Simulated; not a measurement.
**C3H8OSi: one molecule under many settings**

Aim: run C3H8OSi under a spread of inputs, and see what each costs and gives.

Method: the settings change from run to run; program: unnamed code, Gaussian basis.

## Step 1: The relaxed structure

An earlier PBE0-D4 in a triple-zeta def2 set relaxation fixed the geometry.

SMILES `CC1C[SiH2]O1`, 13 atoms, charge 0, spin multiplicity 1.

Atoms are counted from 1 here; the program's logs count them from 0.

Bond lengths: C1–C2 1.505 Å, C1–H6 1.092 Å, C1–H7 1.093 Å, C1–H8 1.093 Å, C2–C3 1.552 Å, C2–O5 1.457 Å, C2–H9 1.095 Å, C3–Si4 1.869 Å, C3–H10 1.090 Å, C3–H11 1.089 Å, Si4–O5 1.666 Å, Si4–H12 1.489 Å, Si4–H13 1.488 Å. Angles: C2–C1–H6 110.5°, C2–C1–H7 110.3°, C2–C1–H8 110.5°, H6–C1–H7 108.7°, H6–C1–H8 108.3°, H7–C1–H8 108.6°, C1–C2–C3 115.4°, C1–C2–O5 110.3°, C1–C2–H9 110.1°, C3–C2–O5 101.4°, C3–C2–H9 111.2°, O5–C2–H9 107.9°, C2–C3–Si4 82.9°, C2–C3–H10 113.1°, C2–C3–H11 114.6°, Si4–C3–H10 116.6°, Si4–C3–H11 118.1°, H10–C3–H11 109.4° and more.

## Step 2: B97/cc-pVDZ

This run has high accuracy, the search for lower states set to full.

in.yaml reads:

```yaml
crystal:
  periodic: [false, false, false]
  atoms:
    - {symbol: C, position_ang: [-1.455721, 0.402421, -0.840550]}
    - {symbol: C, position_ang: [-0.608421, -0.139775, 0.279095]}
    - {symbol: C, position_ang: [0.656220, -0.923130, -0.163171]}
    - {symbol: Si, position_ang: [1.532513, 0.374764, 0.857464]}
    - {symbol: O, position_ang: [-0.018687, 0.952875, 1.041927]}
    - {symbol: H, position_ang: [-2.242390, 1.048284, -0.445540]}
    - {symbol: H, position_ang: [-1.921306, -0.417108, -1.394298]}
    - {symbol: H, position_ang: [-0.845534, 0.987941, -1.533118]}
    - {symbol: H, position_ang: [-1.223046, -0.734644, 0.963223]}
    - {symbol: H, position_ang: [0.822760, -0.892797, -1.240157]}
    - {symbol: H, position_ang: [0.691558, -1.955929, 0.179550]}
    - {symbol: H, position_ang: [2.173517, -0.061328, 2.128277]}
    - {symbol: H, position_ang: [2.459033, 1.323626, 0.182199]}
basis:
  gaussian: {orbitals: cc-pVDZ}
hamiltonian: {xc: {name: B97}}
accuracy: high
scf: {lower_state_search: full}
output: {forces: true}
```

Started as:

```console
$ dft run in.yaml --threads 4 --pin off --events-out ev --progress --plain --max-ram 10444MiB
```

Log:

```text
Functional definition: B97
  name "B97"
  cite "Becke, J. Chem. Phys. 107, 8554 (1997) doi:10.1063/1.475007"
  parameter cx = 0.1943
  parameter cx0 = 0.8094
  parameter cx1 = 0.5073
  parameter cx2 = 0.7481
  parameter css0 = 0.1737
  parameter css1 = 2.3487
  parameter css2 = -2.4868
  parameter cos0 = 0.9454
  parameter cos1 = 0.7471
  parameter cos2 = -4.5961
  exchange = spin_sum(e_x_unif_s*poly(b97_u_x, cx0, cx1, cx2)) + cx*exact_x
  correlation = spin_sum(e_c_pw_same_spin*poly(b97_u_same, css0, css1, css2))
      + integral(e_c_pw_opposite_spin*poly(b97_u_opposite, cos0, cos1, cos2))
2795 factors; integrals over basis functions are off by at most 3.9e-9 eV
mean field evaluation 1: about -13155.1311 eV, gradient 6.0e1 eV
mean field evaluation 2: about -13155.3762 eV, gradient 6.0e1 eV
mean field evaluation 4: about -13163.1961 eV, gradient 1.4e1 eV
mean field evaluation 8: about -13163.5741 eV, gradient 1.2e0 eV
mean field evaluation 16: about -13163.5776 eV, gradient 1.0e-4 eV
mean field -13163.57761462 eV, -483.7525547440 hartree, gradient 3.0e-8 eV, S^2 0.000000; 0 other end points of the search recorded, 0 dependent functions left out
the calculation of the forces begins
reference -13163.57761699 eV, -483.7525548310 hartree; 24, 24 occupied and 90, 90 virtual orbitals, 2795 factors
Total energy: -13163.57761699 eV, -483.7525548310 hartree
Atom 0 at    -1.455721     0.402421    -0.840550 Å, force    -0.068519     0.010918    -0.045741 eV/Å
Atom 1 at    -0.608421    -0.139775     0.279095 Å, force    -0.170075    -0.073872    -0.020793 eV/Å
Atom 2 at     0.656220    -0.923130    -0.163171 Å, force     0.020313    -0.115678    -0.048799 eV/Å
Atom 3 at     1.532513     0.374764     0.857464 Å, force     1.539300    -0.190396     0.065153 eV/Å
Atom 4 at    -0.018687     0.952875     1.041927 Å, force    -1.170351     0.721509     0.326045 eV/Å
Atom 5 at    -2.242390     1.048284    -0.445540 Å, force    -0.272087     0.229456     0.119401 eV/Å
Atom 6 at    -1.921306    -0.417108    -1.394298 Å, force    -0.175780    -0.261837    -0.199136 eV/Å
Atom 7 at    -0.845534     0.987941    -1.533118 Å, force     0.181741     0.208415    -0.248860 eV/Å
Atom 8 at    -1.223046    -0.734644     0.963223 Å, force    -0.238172    -0.213352     0.230001 eV/Å
Atom 9 at     0.822760    -0.892797    -1.240157 Å, force     0.085127    -0.002287    -0.378575 eV/Å
Atom 10 at     0.691558    -1.955929     0.179550 Å, force     0.025944    -0.375769     0.118067 eV/Å
Atom 11 at     2.173517    -0.061328     2.128277 Å, force     0.099907    -0.082820     0.198005 eV/Å
Atom 12 at     2.459033     1.323626     0.182199 Å, force     0.142652     0.145713    -0.114768 eV/Å
Dipole moment:     0.012497    -0.290090    -0.206867 e Å
```

It took 5.5 s on 4 threads of AMD EPYC 9R45, shared host; peak memory 0.79 GiB.

Largest force 1.552 eV/Å, dipole 1.71 D.

## Step 3: SPW92/def2-TZVP

Options: unrestricted orbitals, a point charge of -1.00 e beside it.

in.yaml: that of step 2 with these lines changed.

```diff
@@ -17,6 +17,4 @@
 basis:
-  gaussian: {orbitals: cc-pVDZ}
-hamiltonian: {xc: {name: B97}}
-accuracy: high
-scf: {lower_state_search: full}
-output: {forces: true}
+  gaussian: {orbitals: def2-TZVP, point_charges: [{charge: -1.00, position_ang: [7.443, -0.222, -0.290]}]}
+magnetization: {spin_polarized: true, initial_magnetization: 0}
+hamiltonian: {xc: {name: SPW92}}
```

The command is unchanged.

Log:

```text
Functional definition: SPW92
  name "SPW92"
  cite "Dirac, Proc. Camb. Phil. Soc. 26, 376 (1930) doi:10.1017/S0305004100016108"
  cite "Slater, Phys. Rev. 81, 385 (1951) doi:10.1103/PhysRev.81.385"
  cite "Perdew & Wang, Phys. Rev. B 45, 13244 (1992) doi:10.1103/PhysRevB.45.13244"
  exchange = slater_x
  correlation = pw_c
1295 factors; their error is unknown
mean field evaluation 1: about -13074.7850 eV, gradient 6.3e1 eV
mean field evaluation 2: about -13021.1247 eV, gradient 1.2e2 eV
mean field evaluation 4: about -13091.4043 eV, gradient 1.4e1 eV
mean field evaluation 8: about -13092.1510 eV, gradient 2.2e-1 eV
mean field evaluation 16: about -13092.1113 eV, gradient 7.1e-4 eV
mean field -13092.11126172 eV, -481.1262147166 hartree, gradient 2.0e-5 eV, S^2 0.000000; 0 other end points of the search recorded, 0 dependent functions left out
reference -13092.11130443 eV, -481.1262162860 hartree; 24, 24 occupied and 185, 185 virtual orbitals, 1295 factors
Total energy: -13092.11130443 eV, -481.1262162860 hartree
```

Wall time 0.65 s (4 threads of AMD EPYC 9R45, shared host).

⟨S²⟩ 0.000.

## Step 4: HSE06/cc-pVTZ-DK

Set apart from the defaults: D3(BJ) dispersion, the search for lower states set to off.

in.yaml: that of step 3 with these lines changed.

```diff
@@ -17,4 +17,5 @@
 basis:
-  gaussian: {orbitals: def2-TZVP, point_charges: [{charge: -1.00, position_ang: [7.443, -0.222, -0.290]}]}
-magnetization: {spin_polarized: true, initial_magnetization: 0}
-hamiltonian: {xc: {name: SPW92}}
+  gaussian: {orbitals: cc-pVTZ-DK}
+hamiltonian: {xc: {name: HSE06}, dispersion: d3bj}
+scf: {lower_state_search: off}
+output: {forces: true}
```

Same command.

Log:

```text
Functional definition: HSE06
  name "HSE06"
  cite "Heyd, Scuseria & Ernzerhof, J. Chem. Phys. 118, 8207 (2003) doi:10.1063/1.1564060"
  cite "Krukau, Vydrov, Izmaylov & Scuseria, J. Chem. Phys. 125, 224106 (2006) doi:10.1063/1.2404663"
  cite "Heyd & Scuseria, J. Chem. Phys. 120, 7274 (2004) doi:10.1063/1.1668634"
  cite "Ernzerhof & Perdew, J. Chem. Phys. 109, 3313 (1998) doi:10.1063/1.476928"
  cite "Perdew, Burke & Ernzerhof, Phys. Rev. Lett. 77, 3865 (1996) doi:10.1103/PhysRevLett.77.3865"
  parent pbe
  parameter a = 0.25
  parameter omega = 0.11/bohr
  # The whole range is PBE's own exchange, as in plane waves. The composition of these papers is wPBEh.
  exchange = pbe_x - a*pbe_x_sr(omega) + a*exact_x_sr(omega)
  correlation = pbe_c
these checks for a lower state are left out or cut short: stability, starts, cluster_reference, orbital_swaps, neighbouring_geometries, increment
1454 factors; their error is unknown
122 factors; integrals over basis functions are off by at most 3.8e-7 eV
mean field evaluation 1: about -13167.9622 eV, gradient 6.8e1 eV
mean field evaluation 2: about -13155.7421 eV, gradient 9.9e1 eV
mean field evaluation 4: about -13177.8911 eV, gradient 6.9e0 eV
mean field evaluation 8: about -13177.9872 eV, gradient 4.1e-1 eV
mean field evaluation 16: about -13177.9874 eV, gradient 7.4e-5 eV
mean field -13177.98738525 eV, -484.2821040471 hartree, gradient 9.4e-6 eV, S^2 0.000000; 0 other end points of the search recorded, 0 dependent functions left out
the calculation of the forces begins
reference -13177.98742740 eV, -484.2821055961 hartree; 24, 24 occupied and 242, 242 virtual orbitals, 1454 factors
Total energy: -13178.16993762 eV, -484.2888127230 hartree
Relativity: scalar
Atom 0 at    -1.455721     0.402421    -0.840550 Å, force    -0.024355     0.007312    -0.020432 eV/Å
Atom 1 at    -0.608421    -0.139775     0.279095 Å, force    -0.014895    -0.016790     0.024245 eV/Å
Atom 2 at     0.656220    -0.923130    -0.163171 Å, force    -0.043542    -0.088973    -0.070674 eV/Å
Atom 3 at     1.532513     0.374764     0.857464 Å, force     0.235984    -0.030155     0.010886 eV/Å
Atom 4 at    -0.018687     0.952875     1.041927 Å, force    -0.231241     0.087558     0.023982 eV/Å
Atom 5 at    -2.242390     1.048284    -0.445540 Å, force     0.016752    -0.010439    -0.007630 eV/Å
Atom 6 at    -1.921306    -0.417108    -1.394298 Å, force     0.005259     0.017429     0.007755 eV/Å
Atom 7 at    -0.845534     0.987941    -1.533118 Å, force    -0.011693    -0.011300     0.012448 eV/Å
Atom 8 at    -1.223046    -0.734644     0.963223 Å, force     0.010400     0.010682    -0.018413 eV/Å
Atom 9 at     0.822760    -0.892797    -1.240157 Å, force    -0.000671    -0.004818     0.024812 eV/Å
Atom 10 at     0.691558    -1.955929     0.179550 Å, force     0.000870     0.021994    -0.009377 eV/Å
Atom 11 at     2.173517    -0.061328     2.128277 Å, force     0.024008    -0.013958     0.041891 eV/Å
Atom 12 at     2.459033     1.323626     0.182199 Å, force     0.033124     0.031458    -0.019493 eV/Å
Dipole moment:     0.012547    -0.289262    -0.204473 e Å
Checks for a lower state left out: stability, starts, cluster_reference, orbital_swaps, neighbouring_geometries, increment
```

It took 1.8 s on 4 threads of AMD EPYC 9R45, shared host; peak memory 0.86 GiB.

Largest force 0.248 eV/Å, dipole 1.70 D.

## Step 5: B3LYP/aug-pcseg-2

This run has multiplicity 3, restricted open-shell orbitals, coordinates scaled by 0.96, D3(BJ) with three-body dispersion, high accuracy.

in.yaml reads:

```yaml
crystal:
  periodic: [false, false, false]
  atoms:
    - {symbol: C, position_ang: [-1.397492, 0.386324, -0.806928]}
    - {symbol: C, position_ang: [-0.584084, -0.134184, 0.267931]}
    - {symbol: C, position_ang: [0.629971, -0.886205, -0.156644]}
    - {symbol: Si, position_ang: [1.471213, 0.359773, 0.823165]}
    - {symbol: O, position_ang: [-0.017940, 0.914760, 1.000250]}
    - {symbol: H, position_ang: [-2.152695, 1.006353, -0.427718]}
    - {symbol: H, position_ang: [-1.844454, -0.400424, -1.338526]}
    - {symbol: H, position_ang: [-0.811712, 0.948424, -1.471793]}
    - {symbol: H, position_ang: [-1.174124, -0.705258, 0.924694]}
    - {symbol: H, position_ang: [0.789850, -0.857085, -1.190551]}
    - {symbol: H, position_ang: [0.663896, -1.877692, 0.172368]}
    - {symbol: H, position_ang: [2.086576, -0.058875, 2.043146]}
    - {symbol: H, position_ang: [2.360671, 1.270681, 0.174911]}
basis:
  gaussian: {orbitals: aug-pcseg-2}
magnetization: {spin_polarized: false, initial_magnetization: 2}
hamiltonian: {xc: {name: B3LYP}, dispersion: d3bjatm}
accuracy: high
output: {forces: true}
```

The command is unchanged.

Log:

```text
Functional definition: B3LYP
  name "B3LYP"
  cite "Stephens, Devlin, Chabalowski & Frisch, J. Phys. Chem. 98, 11623 (1994) doi:10.1021/j100096a001"
  cite "Becke, Phys. Rev. A 38, 3098 (1988) doi:10.1103/PhysRevA.38.3098"
  cite "Lee, Yang & Parr, Phys. Rev. B 37, 785 (1988) doi:10.1103/PhysRevB.37.785"
  cite "Vosko, Wilk & Nusair, Can. J. Phys. 58, 1200 (1980) doi:10.1139/p80-159"
  parameter a0 = 0.2
  parameter ax = 0.72
  parameter ac = 0.81
  exchange = (1 - a0 - ax)*slater_x + ax*b88_x + a0*exact_x
  correlation = (1 - ac)*vwn_rpa_c + ac*lyp_c
6178 factors; integrals over basis functions are off by at most 3.9e-9 eV
mean field evaluation 1: about -13141.6889 eV, gradient 9.2e1 eV
mean field evaluation 2: about -13141.9651 eV, gradient 9.2e1 eV
mean field evaluation 4: about -13159.3366 eV, gradient 3.4e1 eV
mean field evaluation 8: about -13162.9158 eV, gradient 5.6e0 eV
mean field evaluation 16: about -13163.0341 eV, gradient 1.7e-1 eV
mean field evaluation 32: about -13163.0342 eV, gradient 3.8e-6 eV
mean field evaluation 64: about -13162.8992 eV, gradient 1.2e0 eV
mean field evaluation 96: about -13146.3411 eV, gradient 8.2e1 eV
mean field evaluation 128: about -13158.5308 eV, gradient 6.3e0 eV
mean field evaluation 160: about -13162.9073 eV, gradient 1.0e0 eV
mean field -13163.03419357 eV, -483.7325843886 hartree, gradient 5.6e-8 eV, S^2 2.000000; 12 other end points of the search recorded, 0 dependent functions left out
the calculation of the forces begins
reference -13163.03424370 eV, -483.7325862308 hartree; 25, 23 occupied and 393, 395 virtual orbitals, 6178 factors
Total energy: -13163.53882172 eV, -483.7511291313 hartree
Atom 0 at    -1.397492     0.386324    -0.806928 Å, force    -1.118265     0.659721    -0.523130 eV/Å
Atom 1 at    -0.584084    -0.134184     0.267931 Å, force     0.274202    -1.301670    -0.984904 eV/Å
Atom 2 at     0.629971    -0.886205    -0.156644 Å, force    -0.548431    -0.324806     0.070633 eV/Å
Atom 3 at     1.471213     0.359773     0.823165 Å, force     5.262868    -1.217606    -0.020611 eV/Å
Atom 4 at    -0.017940     0.914760     1.000250 Å, force    -3.625919     2.757619     1.667130 eV/Å
Atom 5 at    -2.152695     1.006353    -0.427718 Å, force    -1.202716     0.991809     0.381289 eV/Å
Atom 6 at    -1.844454    -0.400424    -1.338526 Å, force    -0.637792    -1.189024    -0.744403 eV/Å
Atom 7 at    -0.811712     0.948424    -1.471793 Å, force     0.862703     0.808700    -0.956391 eV/Å
Atom 8 at    -1.174124    -0.705258     0.924694 Å, force    -1.106120    -0.768030     1.281626 eV/Å
Atom 9 at     0.789850    -0.857085    -1.190551 Å, force     0.259347     0.020137    -1.531220 eV/Å
Atom 10 at     0.663896    -1.877692     0.172368 Å, force     0.207678    -1.473317     0.513932 eV/Å
Atom 11 at     2.086576    -0.058875     2.043146 Å, force     0.573716    -0.092242     1.319721 eV/Å
Atom 12 at     2.360671     1.270681     0.174911 Å, force     0.798729     1.128708    -0.473672 eV/Å
Dipole moment:    -0.759937    -0.339948    -0.419717 e Å
```

Wall time 2 min (4 threads of AMD EPYC 9R45, shared host); peak memory 7.5 GiB.

Largest force 5.402 eV/Å, dipole 4.48 D.

## Step 6: wB97X-V/cc-pVDZ

Set apart from the defaults: unrestricted orbitals, the search for lower states set to light.

in.yaml reads:

```yaml
crystal:
  periodic: [false, false, false]
  atoms:
    - {symbol: C, position_ang: [-1.455721, 0.402421, -0.840550]}
    - {symbol: C, position_ang: [-0.608421, -0.139775, 0.279095]}
    - {symbol: C, position_ang: [0.656220, -0.923130, -0.163171]}
    - {symbol: Si, position_ang: [1.532513, 0.374764, 0.857464]}
    - {symbol: O, position_ang: [-0.018687, 0.952875, 1.041927]}
    - {symbol: H, position_ang: [-2.242390, 1.048284, -0.445540]}
    - {symbol: H, position_ang: [-1.921306, -0.417108, -1.394298]}
    - {symbol: H, position_ang: [-0.845534, 0.987941, -1.533118]}
    - {symbol: H, position_ang: [-1.223046, -0.734644, 0.963223]}
    - {symbol: H, position_ang: [0.822760, -0.892797, -1.240157]}
    - {symbol: H, position_ang: [0.691558, -1.955929, 0.179550]}
    - {symbol: H, position_ang: [2.173517, -0.061328, 2.128277]}
    - {symbol: H, position_ang: [2.459033, 1.323626, 0.182199]}
basis:
  gaussian: {orbitals: cc-pVDZ}
magnetization: {spin_polarized: true, initial_magnetization: 0}
hamiltonian: {xc: {name: wB97X-V}}
scf: {lower_state_search: light}
output: {forces: true}
```

The command is unchanged.

Log:

```text
Functional definition: wB97X-V
  name "wB97X-V"
  cite "Mardirossian & Head-Gordon, Phys. Chem. Chem. Phys. 16, 9904 (2014) doi:10.1039/C3CP54374A"
  cite "Becke, J. Chem. Phys. 107, 8554 (1997) doi:10.1063/1.475007"
  cite "Vydrov & Van Voorhis, J. Chem. Phys. 133, 244103 (2010) doi:10.1063/1.3521275"
  parameter omega = 0.3/bohr
  parameter cx = 0.167
  parameter cx1 = 0.603
  parameter cx2 = 1.194
  parameter css0 = 0.556
  parameter css1 = -0.257
  parameter cos0 = 1.219
  parameter cos1 = -1.850
  parameter b = 6.0
  parameter c = 0.01
  exchange = spin_sum(e_x_unif_sr(omega)*poly(b97_u_x, 1 - cx, cx1, cx2)) + cx*exact_x_sr(omega) + exact_x_lr(omega)
  correlation = spin_sum(e_c_pw_same_spin*poly(b97_u_same, css0, css1))
      + integral(e_c_pw_opposite_spin*poly(b97_u_opposite, cos0, cos1)) + vv10(b, c)
1047 factors; integrals over basis functions are off by at most 1.3e-3 eV
365 factors; integrals over basis functions are off by at most 7.9e-6 eV
mean field evaluation 1: about -13159.1325 eV, gradient 3.2e1 eV
mean field evaluation 2: about -13160.0970 eV, gradient 3.1e1 eV
mean field evaluation 4: about -13163.5070 eV, gradient 1.3e0 eV
mean field evaluation 8: about -13163.7110 eV, gradient 3.5e-2 eV
mean field evaluation 16: about -13163.7110 eV, gradient 6.2e-5 eV
mean field -13163.71104136 eV, -483.7574580862 hartree, gradient 6.2e-5 eV, S^2 0.000000; 0 other end points of the search recorded, 0 dependent functions left out
the calculation of the forces begins
reference -13163.71103950 eV, -483.7574580178 hartree; 24, 24 occupied and 90, 90 virtual orbitals, 1047 factors
Total energy: -13163.71103950 eV, -483.7574580178 hartree
Atom 0 at    -1.455721     0.402421    -0.840550 Å, force    -0.007283    -0.012835     0.012328 eV/Å
Atom 1 at    -0.608421    -0.139775     0.279095 Å, force    -0.084126    -0.056990    -0.034162 eV/Å
Atom 2 at     0.656220    -0.923130    -0.163171 Å, force    -0.058036     0.046674     0.038278 eV/Å
Atom 3 at     1.532513     0.374764     0.857464 Å, force     1.383651    -0.173881     0.049538 eV/Å
Atom 4 at    -0.018687     0.952875     1.041927 Å, force    -1.097264     0.531186     0.182248 eV/Å
Atom 5 at    -2.242390     1.048284    -0.445540 Å, force    -0.235191     0.209913     0.128589 eV/Å
Atom 6 at    -1.921306    -0.417108    -1.394298 Å, force    -0.148199    -0.250029    -0.176502 eV/Å
Atom 7 at    -0.845534     0.987941    -1.533118 Å, force     0.196257     0.191680    -0.218165 eV/Å
Atom 8 at    -1.223046    -0.734644     0.963223 Å, force    -0.214064    -0.188111     0.207991 eV/Å
Atom 9 at     0.822760    -0.892797    -1.240157 Å, force     0.063072     0.017628    -0.367352 eV/Å
Atom 10 at     0.691558    -1.955929     0.179550 Å, force     0.011546    -0.350200     0.124188 eV/Å
Atom 11 at     2.173517    -0.061328     2.128277 Å, force     0.077022    -0.082955     0.166148 eV/Å
Atom 12 at     2.459033     1.323626     0.182199 Å, force     0.112615     0.117919    -0.113126 eV/Å
Dipole moment:     0.026029    -0.296512    -0.208477 e Å
```

It took 3 s on 4 threads of AMD EPYC 9R45, shared host.

Largest force 1.395 eV/Å, dipole 1.75 D, ⟨S²⟩ 0.000.

## Step 7: wB97M-V/cc-pVTZ-DK

Set apart from the defaults: a point charge of 0.50 e beside it.

in.yaml: that of step 6 with these lines changed.

```diff
@@ -17,6 +17,3 @@
 basis:
-  gaussian: {orbitals: cc-pVDZ}
-magnetization: {spin_polarized: true, initial_magnetization: 0}
-hamiltonian: {xc: {name: wB97X-V}}
-scf: {lower_state_search: light}
-output: {forces: true}
+  gaussian: {orbitals: cc-pVTZ-DK, point_charges: [{charge: 0.50, position_ang: [7.052, 0.043, 0.955]}]}
+hamiltonian: {xc: {name: wB97M-V}}
```

Launched as before.

Log:

```text
Functional definition: wB97M-V
  name "wB97M-V"
  cite "Mardirossian & Head-Gordon, J. Chem. Phys. 144, 214110 (2016) doi:10.1063/1.4952647"
  cite "Becke, J. Chem. Phys. 107, 8554 (1997) doi:10.1063/1.475007"
  cite "Vydrov & Van Voorhis, J. Chem. Phys. 133, 244103 (2010) doi:10.1063/1.3521275"
  # Of w^i u^j: cxij and so on, Table III.
  parameter omega = 0.3/bohr
  parameter cx = 0.15
  parameter cx01 = 1.007
  parameter cx10 = 0.259
  parameter css00 = 0.443
  parameter css04 = -1.437
  parameter css10 = -4.535
  parameter css20 = -3.390
  parameter css43 = 4.278
  parameter cos00 = 1.000
  parameter cos10 = 1.358
  parameter cos20 = 2.924
  parameter cos21 = -8.812
  parameter cos60 = -1.390
  parameter cos61 = 9.142
  parameter b = 6.0
  parameter c = 0.01
  gx(w, u) = 1 - cx + cx01*u + cx10*w
  gss(w, u) = css00 + css04*u^4 + css10*w + css20*w^2 + css43*w^4*u^3
  gos(w, u) = cos00 + cos10*w + (cos20 + cos21*u)*w^2 + (cos60 + cos61*u)*w^6
  exchange = spin_sum(e_x_unif_sr(omega)*gx(b97_w, b97_u_x)) + cx*exact_x_sr(omega) + exact_x_lr(omega)
  correlation = spin_sum(e_c_pw_mod_same_spin*gss(b97_w, b97_u_same))
      + integral(e_c_pw_mod_opposite_spin*gos(b97_w_opposite, b97_u_opposite)) + vv10(b, c)
1427 factors; their error is unknown
364 factors; integrals over basis functions are off by at most 1.0e-5 eV
mean field evaluation 1: about -13178.8791 eV, gradient 5.4e1 eV
mean field evaluation 2: about -13179.7973 eV, gradient 5.3e1 eV
mean field evaluation 4: about -13184.7615 eV, gradient 2.4e0 eV
mean field evaluation 8: about -13184.7823 eV, gradient 3.1e-2 eV
mean field evaluation 16: about -13184.7669 eV, gradient 5.2e-5 eV
mean field -13184.76694382 eV, -484.5312482294 hartree, gradient 5.2e-5 eV, S^2 0.000000; 0 other end points of the search recorded, 0 dependent functions left out
reference -13184.76699602 eV, -484.5312501476 hartree; 24, 24 occupied and 242, 242 virtual orbitals, 1427 factors
Total energy: -13184.76699602 eV, -484.5312501476 hartree
Relativity: scalar
```

It took 3.1 s on 4 threads of AMD EPYC 9R45, shared host; peak memory 0.76 GiB.

[end of part 1 of 2]
